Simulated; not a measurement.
The system is Ba2NF.

```
Ba F N
1.0
     4.10820    0.00000    0.00000
     0.00000    4.10820    0.00000
     0.00000    0.00000    5.59876
Ba F N
2 1 1
Direct
  0.50000 0.50000 0.50000
  0.00000 0.00000 0.00000
  0.50000 0.50000 0.00000
  0.00000 0.00000 0.50000
```

The cell comes from a database or a generator and needn't be the stable form of this composition.

| Property | Result |
| --- | --- |
| Program | unnamed code |
| Task | relaxation of cell and atoms |
| Functional | PBE |
| Potentials or basis | built-in PAW |
| Cutoff | 420 eV (not typed: the program's choice for these potentials) |
| k mesh | 5 × 5 × 4 |
| Occupations | fermi-dirac, width 0.05 eV |
| Spin | no spin polarisation |

At the start: volume 23.62 Å³/atom.

Q: How do energy, volume and symmetry change on relaxing?

A: It ends after 6 steps and the volume is 23.21 Å³/atom (-1.7 %); space group P4/mmm (No. 123, to 0.05 Å).

Step by step:
```tsv
step	energy change (eV)	largest force (eV/Å)	volume (Å³)
1	0.0000	0.0000	94.49
2	-0.0100	0.0000	92.86
3	-0.0102	0.0000	92.90
4	-0.0083	0.0000	92.90
5	-0.0084	0.0000	92.86
6	-0.0083	0.0000	92.86
```

Final structure:
```
CELL_PARAMETERS angstrom
4.10395 0.00000 0.00000
0.00000 4.10395 0.00000
0.00000 0.00000 5.51328
ATOMIC_POSITIONS crystal
Ba 0.50000 0.50000 0.50000
Ba 0.00000 0.00000 0.00000
F 0.50000 0.50000 0.00000
N 0.00000 0.00000 0.50000
```

Caveat: the plane-wave basis is chosen anew once the cell has moved, so the energies of steps on either side of that aren't comparable.

Time and hardware: the PBE cell relaxation behind this (4 atoms in its input) took 17 s of wall time on 2 threads of Arm Neoverse N1, with a peak memory of 0.37 GiB. The command was `dft run input.yaml --threads 2 --pin off --max-ram 5632MiB --backend cpu --events-out ev --progress --plain --runs-dir out`. The host was shared with other jobs. The program was a development build.
